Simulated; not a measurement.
# GaPN (quartet): wB97M-V, B2PLYP, RPA-PBE over vertical spin and charge gaps and displaced geometries, cc-pVDZ

Aim: run GaPN (quartet) with these functionals over vertical spin and charge gaps and displaced geometries, and hold them against the top wave-function level at the same points.

Method: cc-pVDZ, all electrons in the functionals, frozen cores in the correlation of double hybrids and RPA; program: unnamed code, Gaussian basis.

The runs, in order: wB97M-V, B2PLYP, RPA-PBE, at charge 0, quartet; charge 0, doublet; charge 0, sextet; charge 1, triplet; charge 1, quintet; displaced geometry v1; displaced geometry v2.

36 further runs of the same task are left out: 15 for a known fault of the program, 9 that didn't finish, 12 set aside as unsound or not needed.

## 1. The geometry

The geometry is a PBE0/def2-TZVP stationary point (not a proven minimum). No spin-orbit coupling is included. The filled d shell of Ga may be among the frozen orbitals whatever the setting's name suggests; the logs give the count.

3 atoms, charge 0, spin multiplicity 4.

Atoms are counted from 1 here; the program's logs count them from 0.

Bond lengths: Ga1–P2 2.418 Å, Ga1–N3 1.835 Å, P2–N3 1.712 Å. Angles: P2–Ga1–N3 44.9°, Ga1–P2–N3 49.2°, Ga1–N3–P2 85.9°.

Coordinates:

| atom | x (Å) | y (Å) | z (Å) |
| --- | --- | --- | --- |
| Ga1 | 0.0000 | 0.0938 | 0.8216 |
| P2 | 0.0000 | 0.2844 | -1.5892 |
| N3 | 0.0000 | -1.0957 | -0.5756 |

No dispersion term is added; wB97M-V holds VV10 nonlocal correlation.

The geometry shown and the zero of energy belong to the point charge 0, quartet. The yardstick, UCCSD(T), and other wave-function levels (R restricted, U unrestricted, valence and pair active spaces) come from earlier runs.

## 2. wB97M-V, charge 0, quartet

Contents of in.yaml:

```yaml
crystal:
  periodic: [false, false, false]
  atoms:
    - {symbol: Ga, position_ang: [0.000000, 0.093764, 0.821607]}
    - {symbol: P, position_ang: [0.000000, 0.284432, -1.589191]}
    - {symbol: N, position_ang: [0.000000, -1.095724, -0.575558]}
basis:
  gaussian: {orbitals: cc-pVDZ}
magnetization: {spin_polarized: true, initial_magnetization: 3}
hamiltonian: {xc: {name: wB97M-V}}
output: {orbitals: {seedname: orbitals}}
```

Launch:

```console
$ dft run in.yaml --threads 1 --pin off --events-out ev --progress --plain --max-ram 2393MiB
```

What it wrote, shortened:

```text
Functional definition: wB97M-V
  name "wB97M-V"
  cite "Mardirossian & Head-Gordon, J. Chem. Phys. 144, 214110 (2016) doi:10.1063/1.4952647"
  cite "Becke, J. Chem. Phys. 107, 8554 (1997) doi:10.1063/1.475007"
  cite "Vydrov & Van Voorhis, J. Chem. Phys. 133, 244103 (2010) doi:10.1063/1.3521275"
  # Of w^i u^j: cxij and so on, Table III.
[...]
  gx(w, u) = 1 - cx + cx01*u + cx10*w
  gss(w, u) = css00 + css04*u^4 + css10*w + css20*w^2 + css43*w^4*u^3
  gos(w, u) = cos00 + cos10*w + (cos20 + cos21*u)*w^2 + (cos60 + cos61*u)*w^6
[...]
      + integral(e_c_pw_mod_opposite_spin*gos(b97_w_opposite, b97_u_opposite)) + vv10(b, c)
652 factors; integrals over basis functions are off by at most 9.4e-4 eV
163 factors; integrals over basis functions are off by at most 5.1e-6 eV
[...]
mean field -63148.85342597 eV, -2320.6775595740 hartree, gradient 1.6e-5 eV, S^2 3.771124; 1 other end points of the search recorded, 0 dependent functions left out
reference -63148.85346019 eV, -2320.6775608317 hartree; 28, 25 occupied and 31, 34 virtual orbitals, 652 factors
Total energy: -63148.85346019 eV, -2320.6775608317 hartree
```

It took 17 s on 1 thread of Arm Neoverse V2, shared host; peak memory 0.26 GiB.

From the report: ⟨S²⟩ of the determinant 3.771 (pure quartet: 3.75).

## 3. wB97M-V, charge 0, doublet

Changes to in.yaml since step 2:

```diff
@@ -8,4 +8,4 @@
   gaussian: {orbitals: cc-pVDZ}
-magnetization: {spin_polarized: true, initial_magnetization: 3}
+magnetization: {spin_polarized: true, initial_magnetization: 1}
 hamiltonian: {xc: {name: wB97M-V}}
-output: {orbitals: {seedname: orbitals}}
+output: {forces: true, orbitals: {seedname: orbitals}}
```

Same command.

What it wrote, shortened:

```text
Functional definition: wB97M-V
  name "wB97M-V"
  cite "Mardirossian & Head-Gordon, J. Chem. Phys. 144, 214110 (2016) doi:10.1063/1.4952647"
  cite "Becke, J. Chem. Phys. 107, 8554 (1997) doi:10.1063/1.475007"
  cite "Vydrov & Van Voorhis, J. Chem. Phys. 133, 244103 (2010) doi:10.1063/1.3521275"
  # Of w^i u^j: cxij and so on, Table III.
[...]
  gx(w, u) = 1 - cx + cx01*u + cx10*w
  gss(w, u) = css00 + css04*u^4 + css10*w + css20*w^2 + css43*w^4*u^3
  gos(w, u) = cos00 + cos10*w + (cos20 + cos21*u)*w^2 + (cos60 + cos61*u)*w^6
[...]
      + integral(e_c_pw_mod_opposite_spin*gos(b97_w_opposite, b97_u_opposite)) + vv10(b, c)
652 factors; integrals over basis functions are off by at most 9.4e-4 eV
163 factors; integrals over basis functions are off by at most 5.1e-6 eV
[...]
mean field -63150.40848508 eV, -2320.7347069425 hartree, gradient 3.9e-5 eV, S^2 0.753723; 3 other end points of the search recorded, 0 dependent functions left out
[...]
reference -63150.40851905 eV, -2320.7347081908 hartree; 27, 26 occupied and 32, 33 virtual orbitals, 652 factors
Total energy: -63150.40851905 eV, -2320.7347081908 hartree
Atom 0 at     0.000000     0.093764     0.821607 Å, force    -0.000000     1.506672     3.811121 eV/Å
Atom 1 at     0.000000     0.284432    -1.589191 Å, force     0.000000    -4.070532     1.230158 eV/Å
Atom 2 at     0.000000    -1.095724    -0.575558 Å, force    -0.000000     2.563860    -5.041279 eV/Å
Dipole moment:    -0.000000     0.214684    -0.304446 e Å
```

Wall time 21 s (1 thread of Arm Neoverse V2, shared host); peak memory 0.26 GiB.

From the report: ⟨S²⟩ of the determinant 0.754 (pure doublet: 0.75).

From charge 0, quartet: -35.9 kcal/mol.

## 4. wB97M-V, charge 0, sextet

Changes to in.yaml since step 3:

```diff
@@ -8,4 +8,4 @@
   gaussian: {orbitals: cc-pVDZ}
-magnetization: {spin_polarized: true, initial_magnetization: 1}
+magnetization: {spin_polarized: true, initial_magnetization: 5}
 hamiltonian: {xc: {name: wB97M-V}}
-output: {forces: true, orbitals: {seedname: orbitals}}
+output: {orbitals: {seedname: orbitals}}
```

Same command.

What it wrote, shortened:

```text
Functional definition: wB97M-V
  name "wB97M-V"
  cite "Mardirossian & Head-Gordon, J. Chem. Phys. 144, 214110 (2016) doi:10.1063/1.4952647"
  cite "Becke, J. Chem. Phys. 107, 8554 (1997) doi:10.1063/1.475007"
  cite "Vydrov & Van Voorhis, J. Chem. Phys. 133, 244103 (2010) doi:10.1063/1.3521275"
  # Of w^i u^j: cxij and so on, Table III.
[...]
  gx(w, u) = 1 - cx + cx01*u + cx10*w
  gss(w, u) = css00 + css04*u^4 + css10*w + css20*w^2 + css43*w^4*u^3
  gos(w, u) = cos00 + cos10*w + (cos20 + cos21*u)*w^2 + (cos60 + cos61*u)*w^6
[...]
      + integral(e_c_pw_mod_opposite_spin*gos(b97_w_opposite, b97_u_opposite)) + vv10(b, c)
652 factors; integrals over basis functions are off by at most 9.4e-4 eV
163 factors; integrals over basis functions are off by at most 5.1e-6 eV
[...]
mean field -63144.71255476 eV, -2320.5253853640 hartree, gradient 6.9e-6 eV, S^2 8.759326; 3 other end points of the search recorded, 0 dependent functions left out
reference -63144.71258646 eV, -2320.5253865290 hartree; 29, 24 occupied and 30, 35 virtual orbitals, 652 factors
Total energy: -63144.71258646 eV, -2320.5253865290 hartree
```

Wall time 37 s (1 thread of Arm Neoverse V2, shared host); peak memory 0.28 GiB.

From the report: ⟨S²⟩ of the determinant 8.759 (pure sextet: 8.75).

From charge 0, quartet: +95.5 kcal/mol.

## 5. wB97M-V, charge 1, triplet

Changes to in.yaml since step 4:

```diff
@@ -8,3 +8,4 @@
   gaussian: {orbitals: cc-pVDZ}
-magnetization: {spin_polarized: true, initial_magnetization: 5}
+total_charge: 1
+magnetization: {spin_polarized: true, initial_magnetization: 2}
 hamiltonian: {xc: {name: wB97M-V}}
```

The command is unchanged.

What it wrote, shortened:

```text
Functional definition: wB97M-V
  name "wB97M-V"
  cite "Mardirossian & Head-Gordon, J. Chem. Phys. 144, 214110 (2016) doi:10.1063/1.4952647"
  cite "Becke, J. Chem. Phys. 107, 8554 (1997) doi:10.1063/1.475007"
  cite "Vydrov & Van Voorhis, J. Chem. Phys. 133, 244103 (2010) doi:10.1063/1.3521275"
  # Of w^i u^j: cxij and so on, Table III.
[...]
  gx(w, u) = 1 - cx + cx01*u + cx10*w
  gss(w, u) = css00 + css04*u^4 + css10*w + css20*w^2 + css43*w^4*u^3
  gos(w, u) = cos00 + cos10*w + (cos20 + cos21*u)*w^2 + (cos60 + cos61*u)*w^6
[...]
      + integral(e_c_pw_mod_opposite_spin*gos(b97_w_opposite, b97_u_opposite)) + vv10(b, c)
652 factors; integrals over basis functions are off by at most 9.4e-4 eV
163 factors; integrals over basis functions are off by at most 5.1e-6 eV
[...]
mean field -63141.99349804 eV, -2320.4254618724 hartree, gradient 6.0e-5 eV, S^2 2.010474; 1 other end points of the search recorded, 0 dependent functions left out
reference -63141.99353394 eV, -2320.4254631921 hartree; 27, 25 occupied and 32, 34 virtual orbitals, 652 factors
Total energy: -63141.99353394 eV, -2320.4254631921 hartree
```

Run time: 16 s. Hardware: 1 thread of Arm Neoverse V2, shared host; peak memory 0.26 GiB.

From the report: ⟨S²⟩ of the determinant 2.010 (pure triplet: 2.00).

From charge 0, quartet: +158.2 kcal/mol.

## 6. wB97M-V, charge 1, quintet

Changes to in.yaml since step 5:

```diff
@@ -9,3 +9,3 @@
 total_charge: 1
-magnetization: {spin_polarized: true, initial_magnetization: 2}
+magnetization: {spin_polarized: true, initial_magnetization: 4}
 hamiltonian: {xc: {name: wB97M-V}}
```

The command is unchanged.

What it wrote, shortened:

```text
Functional definition: wB97M-V
  name "wB97M-V"
  cite "Mardirossian & Head-Gordon, J. Chem. Phys. 144, 214110 (2016) doi:10.1063/1.4952647"
  cite "Becke, J. Chem. Phys. 107, 8554 (1997) doi:10.1063/1.475007"
  cite "Vydrov & Van Voorhis, J. Chem. Phys. 133, 244103 (2010) doi:10.1063/1.3521275"
  # Of w^i u^j: cxij and so on, Table III.
[...]
  gx(w, u) = 1 - cx + cx01*u + cx10*w
  gss(w, u) = css00 + css04*u^4 + css10*w + css20*w^2 + css43*w^4*u^3
  gos(w, u) = cos00 + cos10*w + (cos20 + cos21*u)*w^2 + (cos60 + cos61*u)*w^6
[...]
      + integral(e_c_pw_mod_opposite_spin*gos(b97_w_opposite, b97_u_opposite)) + vv10(b, c)
652 factors; integrals over basis functions are off by at most 9.4e-4 eV
163 factors; integrals over basis functions are off by at most 5.1e-6 eV
[...]
mean field -63138.96107868 eV, -2320.3140225164 hartree, gradient 4.4e-6 eV, S^2 6.012567; 2 other end points of the search recorded, 0 dependent functions left out
reference -63138.96111369 eV, -2320.3140238032 hartree; 28, 24 occupied and 31, 35 virtual orbitals, 652 factors
Total energy: -63138.96111369 eV, -2320.3140238032 hartree
```

Wall time 46 s (1 thread of Arm Neoverse V2, shared host); peak memory 0.29 GiB.

From the report: ⟨S²⟩ of the determinant 6.013 (pure quintet: 6.00).

From charge 0, quartet: +228.1 kcal/mol.

## 7. wB97M-V, displaced geometry v1

Contents of in.yaml:

```yaml
crystal:
  periodic: [false, false, false]
  atoms:
    - {symbol: Ga, position_ang: [-0.005530, 0.092852, 0.831184]}
    - {symbol: P, position_ang: [-0.006363, 0.267378, -1.590767]}
    - {symbol: N, position_ang: [0.041601, -1.053468, -0.619747]}
basis:
  gaussian: {orbitals: cc-pVDZ}
magnetization: {spin_polarized: true, initial_magnetization: 3}
hamiltonian: {xc: {name: wB97M-V}}
output: {forces: true, orbitals: {seedname: orbitals}}
```

Launched as before.

What it wrote, shortened:

```text
Functional definition: wB97M-V
  name "wB97M-V"
  cite "Mardirossian & Head-Gordon, J. Chem. Phys. 144, 214110 (2016) doi:10.1063/1.4952647"
  cite "Becke, J. Chem. Phys. 107, 8554 (1997) doi:10.1063/1.475007"
  cite "Vydrov & Van Voorhis, J. Chem. Phys. 133, 244103 (2010) doi:10.1063/1.3521275"
  # Of w^i u^j: cxij and so on, Table III.
[...]
  gx(w, u) = 1 - cx + cx01*u + cx10*w
  gss(w, u) = css00 + css04*u^4 + css10*w + css20*w^2 + css43*w^4*u^3
  gos(w, u) = cos00 + cos10*w + (cos20 + cos21*u)*w^2 + (cos60 + cos61*u)*w^6
[...]
      + integral(e_c_pw_mod_opposite_spin*gos(b97_w_opposite, b97_u_opposite)) + vv10(b, c)
652 factors; integrals over basis functions are off by at most 9.8e-4 eV
164 factors; integrals over basis functions are off by at most 5.3e-6 eV
[...]
mean field -63148.72781476 eV, -2320.6729434473 hartree, gradient 2.6e-5 eV, S^2 3.767723; 1 other end points of the search recorded, 0 dependent functions left out
[...]
reference -63148.72784887 eV, -2320.6729447009 hartree; 28, 25 occupied and 31, 34 virtual orbitals, 652 factors
Total energy: -63148.72784887 eV, -2320.6729447009 hartree
Atom 0 at    -0.005530     0.092852     0.831184 Å, force     0.001691    -0.038059    -0.100830 eV/Å
Atom 1 at    -0.006363     0.267378    -1.590767 Å, force    -0.083720     2.302496    -1.646979 eV/Å
Atom 2 at     0.041601    -1.053468    -0.619747 Å, force     0.082029    -2.264436     1.747808 eV/Å
Dipole moment:    -0.012621     0.289126     0.671689 e Å
```

It took 18 s on 1 thread of Arm Neoverse V2, shared host; peak memory 0.26 GiB.

From the report: ⟨S²⟩ of the determinant 3.768 (pure quartet: 3.75).

From charge 0, quartet: +2.9 kcal/mol.

## 8. wB97M-V, displaced geometry v2

Contents of in.yaml:

```yaml
crystal:
  periodic: [false, false, false]
  atoms:
    - {symbol: Ga, position_ang: [0.055298, 0.094440, 0.818059]}
    - {symbol: P, position_ang: [-0.109576, 0.293482, -1.581145]}
    - {symbol: N, position_ang: [-0.032955, -1.119098, -0.575692]}
basis:
  gaussian: {orbitals: cc-pVDZ}
magnetization: {spin_polarized: true, initial_magnetization: 3}
hamiltonian: {xc: {name: wB97M-V}}
output: {orbitals: {seedname: orbitals}}
```

Launched as before.

What it wrote, shortened:

```text
Functional definition: wB97M-V
  name "wB97M-V"
  cite "Mardirossian & Head-Gordon, J. Chem. Phys. 144, 214110 (2016) doi:10.1063/1.4952647"
  cite "Becke, J. Chem. Phys. 107, 8554 (1997) doi:10.1063/1.475007"
  cite "Vydrov & Van Voorhis, J. Chem. Phys. 133, 244103 (2010) doi:10.1063/1.3521275"
  # Of w^i u^j: cxij and so on, Table III.
[...]
  gx(w, u) = 1 - cx + cx01*u + cx10*w
  gss(w, u) = css00 + css04*u^4 + css10*w + css20*w^2 + css43*w^4*u^3
  gos(w, u) = cos00 + cos10*w + (cos20 + cos21*u)*w^2 + (cos60 + cos61*u)*w^6
[...]
      + integral(e_c_pw_mod_opposite_spin*gos(b97_w_opposite, b97_u_opposite)) + vv10(b, c)
652 factors; integrals over basis functions are off by at most 9.1e-4 eV
163 factors; integrals over basis functions are off by at most 5.1e-6 eV
[...]
mean field -63148.86627273 eV, -2320.6780316839 hartree, gradient 4.7e-5 eV, S^2 3.773058; 1 other end points of the search recorded, 0 dependent functions left out
reference -63148.86630694 eV, -2320.6780329413 hartree; 28, 25 occupied and 31, 34 virtual orbitals, 652 factors
Total energy: -63148.86630694 eV, -2320.6780329413 hartree
```

It took 18 s on 1 thread of Arm Neoverse V2, shared host; peak memory 0.26 GiB.

From the report: ⟨S²⟩ of the determinant 3.773 (pure quartet: 3.75).

From charge 0, quartet: -0.3 kcal/mol.

## 9. B2PLYP, charge 0, quartet

Contents of in.yaml:

```yaml
crystal:
  periodic: [false, false, false]
  atoms:
    - {symbol: Ga, position_ang: [0.000000, 0.093764, 0.821607]}
    - {symbol: P, position_ang: [0.000000, 0.284432, -1.589191]}
    - {symbol: N, position_ang: [0.000000, -1.095724, -0.575558]}
basis:
  gaussian: {orbitals: cc-pVDZ}
magnetization: {spin_polarized: true, initial_magnetization: 3}
hamiltonian: {xc: {name: B2PLYP}}
correlation: {electrons: outside_noble_gas}
```

Same command.

What it wrote, shortened:

```text
Functional definition: B2PLYP
  name "B2PLYP"
  cite "Grimme, J. Chem. Phys. 124, 034108 (2006) doi:10.1063/1.2148954"
  cite "Becke, Phys. Rev. A 38, 3098 (1988) doi:10.1103/PhysRevA.38.3098"
  cite "Lee, Yang & Parr, Phys. Rev. B 37, 785 (1988) doi:10.1103/PhysRevB.37.785"
[...]
652 factors; integrals over basis functions are off by at most 9.4e-4 eV
[...]
mean field -63133.64488572 eV, -2320.1186560285 hartree, gradient 4.3e-6 eV, S^2 3.802311; 3 other end points of the search recorded, 0 dependent functions left out
20 core orbitals not correlated: weight in the atoms' cores, before any rotation towards them, 0.838 or more for the frozen orbitals, at most 0.158 for the correlated occupied ones
reference -63133.64501009 eV, -2320.1186605992 hartree; 8, 5 occupied and 31, 34 virtual orbitals, 652 factors
second order -10.09289381 eV of doubles, -0.00000000 eV of singles
Total energy: -63136.37009142 eV, -2320.2188054910 hartree
```

Wall time 8.5 s (1 thread of Arm Neoverse V2, shared host).

From the report: ⟨S²⟩ of the determinant 3.802 (pure quartet: 3.75).

## 10. B2PLYP, charge 0, doublet

Changes to in.yaml since step 9:

```diff
@@ -8,3 +8,3 @@
   gaussian: {orbitals: cc-pVDZ}
-magnetization: {spin_polarized: true, initial_magnetization: 3}
+magnetization: {spin_polarized: true, initial_magnetization: 1}
 hamiltonian: {xc: {name: B2PLYP}}
```

Launched as before.

What it wrote, shortened:

```text
Functional definition: B2PLYP
  name "B2PLYP"
  cite "Grimme, J. Chem. Phys. 124, 034108 (2006) doi:10.1063/1.2148954"
  cite "Becke, Phys. Rev. A 38, 3098 (1988) doi:10.1103/PhysRevA.38.3098"
  cite "Lee, Yang & Parr, Phys. Rev. B 37, 785 (1988) doi:10.1103/PhysRevB.37.785"
[...]
652 factors; integrals over basis functions are off by at most 9.4e-4 eV
[...]
mean field -63134.74682226 eV, -2320.1591514495 hartree, gradient 8.5e-6 eV, S^2 0.781892; 7 other end points of the search recorded, 0 dependent functions left out
20 core orbitals not correlated: weight in the atoms' cores, before any rotation towards them, 0.620 or more for the frozen orbitals, at most 0.375 for the correlated occupied ones
reference -63134.74694766 eV, -2320.1591560579 hartree; 7, 6 occupied and 32, 33 virtual orbitals, 652 factors
second order -11.89308551 eV of doubles, -0.00000000 eV of singles
Total energy: -63137.95808075 eV, -2320.2771630223 hartree
```

Run time: 17 s. Hardware: 1 thread of Arm Neoverse V2, shared host.

From the report: ⟨S²⟩ of the determinant 0.782 (pure doublet: 0.75).

From charge 0, quartet: -36.6 kcal/mol.

## 11. B2PLYP, charge 0, sextet

Changes to in.yaml since step 10:

```diff
@@ -8,3 +8,3 @@
   gaussian: {orbitals: cc-pVDZ}
-magnetization: {spin_polarized: true, initial_magnetization: 1}
+magnetization: {spin_polarized: true, initial_magnetization: 5}
 hamiltonian: {xc: {name: B2PLYP}}
```

Same command.

What it wrote, shortened:

```text
Functional definition: B2PLYP
  name "B2PLYP"
  cite "Grimme, J. Chem. Phys. 124, 034108 (2006) doi:10.1063/1.2148954"
  cite "Becke, Phys. Rev. A 38, 3098 (1988) doi:10.1103/PhysRevA.38.3098"
  cite "Lee, Yang & Parr, Phys. Rev. B 37, 785 (1988) doi:10.1103/PhysRevB.37.785"
[...]
652 factors; integrals over basis functions are off by at most 9.4e-4 eV
[...]
mean field -63130.10159538 eV, -2319.9884425106 hartree, gradient 2.5e-6 eV, S^2 8.773908; 5 other end points of the search recorded, 0 dependent functions left out
20 core orbitals not correlated, not the lowest: weight in the atoms' cores, before any rotation towards them, 0.585 or more for the frozen orbitals, at most 0.417 for the correlated occupied ones
reference -63130.10172011 eV, -2319.9884470941 hartree; 9, 4 occupied and 30, 35 virtual orbitals, 652 factors
second order -7.93274998 eV of doubles, -0.00000000 eV of singles
Total energy: -63132.24356260 eV, -2320.0671583540 hartree
```

Run time: 13 s. Hardware: 1 thread of Arm Neoverse V2, shared host.

From the report: ⟨S²⟩ of the determinant 8.774 (pure sextet: 8.75).

From charge 0, quartet: +95.2 kcal/mol.

## 12. B2PLYP, charge 1, triplet

Changes to in.yaml since step 11:

```diff
@@ -8,3 +8,4 @@
   gaussian: {orbitals: cc-pVDZ}
-magnetization: {spin_polarized: true, initial_magnetization: 5}
+total_charge: 1
+magnetization: {spin_polarized: true, initial_magnetization: 2}
 hamiltonian: {xc: {name: B2PLYP}}
```

Launched as before.

What it wrote, shortened:

```text
Functional definition: B2PLYP
  name "B2PLYP"
  cite "Grimme, J. Chem. Phys. 124, 034108 (2006) doi:10.1063/1.2148954"
  cite "Becke, Phys. Rev. A 38, 3098 (1988) doi:10.1103/PhysRevA.38.3098"
  cite "Lee, Yang & Parr, Phys. Rev. B 37, 785 (1988) doi:10.1103/PhysRevB.37.785"
[...]
652 factors; integrals over basis functions are off by at most 9.4e-4 eV
[...]
mean field -63126.79811369 eV, -2319.8670417976 hartree, gradient 7.6e-6 eV, S^2 2.041098; 4 other end points of the search recorded, 0 dependent functions left out
20 core orbitals not correlated: weight in the atoms' cores, before any rotation towards them, 0.800 or more for the frozen orbitals, at most 0.197 for the correlated occupied ones
reference -63126.79823671 eV, -2319.8670463185 hartree; 7, 5 occupied and 32, 34 virtual orbitals, 652 factors
second order -10.62891896 eV of doubles, -0.00000000 eV of singles
Total energy: -63129.66804483 eV, -2319.9725098217 hartree
```

It took 11 s on 1 thread of Arm Neoverse V2, shared host.

From the report: ⟨S²⟩ of the determinant 2.041 (pure triplet: 2.00).

From charge 0, quartet: +154.6 kcal/mol.

## 13. B2PLYP, charge 1, quintet

Changes to in.yaml since step 12:

```diff
@@ -9,3 +9,3 @@
 total_charge: 1
-magnetization: {spin_polarized: true, initial_magnetization: 2}
+magnetization: {spin_polarized: true, initial_magnetization: 4}
 hamiltonian: {xc: {name: B2PLYP}}
```

Launched as before.

What it wrote, shortened:

```text
Functional definition: B2PLYP
  name "B2PLYP"
  cite "Grimme, J. Chem. Phys. 124, 034108 (2006) doi:10.1063/1.2148954"
  cite "Becke, Phys. Rev. A 38, 3098 (1988) doi:10.1103/PhysRevA.38.3098"
  cite "Lee, Yang & Parr, Phys. Rev. B 37, 785 (1988) doi:10.1103/PhysRevB.37.785"
[...]
652 factors; integrals over basis functions are off by at most 9.4e-4 eV
[...]
mean field -63124.45270804 eV, -2319.7808497297 hartree, gradient 6.2e-7 eV, S^2 6.029623; 5 other end points of the search recorded, 0 dependent functions left out
20 core orbitals not correlated: weight in the atoms' cores, before any rotation towards them, 0.651 or more for the frozen orbitals, at most 0.346 for the correlated occupied ones
reference -63124.45283431 eV, -2319.7808543699 hartree; 8, 4 occupied and 31, 35 virtual orbitals, 652 factors
second order -7.76059552 eV of doubles, -0.00000000 eV of singles
Total energy: -63126.54819510 eV, -2319.8578574586 hartree
```

It took 14 s on 1 thread of Arm Neoverse V2, shared host.

From the report: ⟨S²⟩ of the determinant 6.030 (pure quintet: 6.00).

From charge 0, quartet: +226.5 kcal/mol.

(Continued in part 2 of 2.)
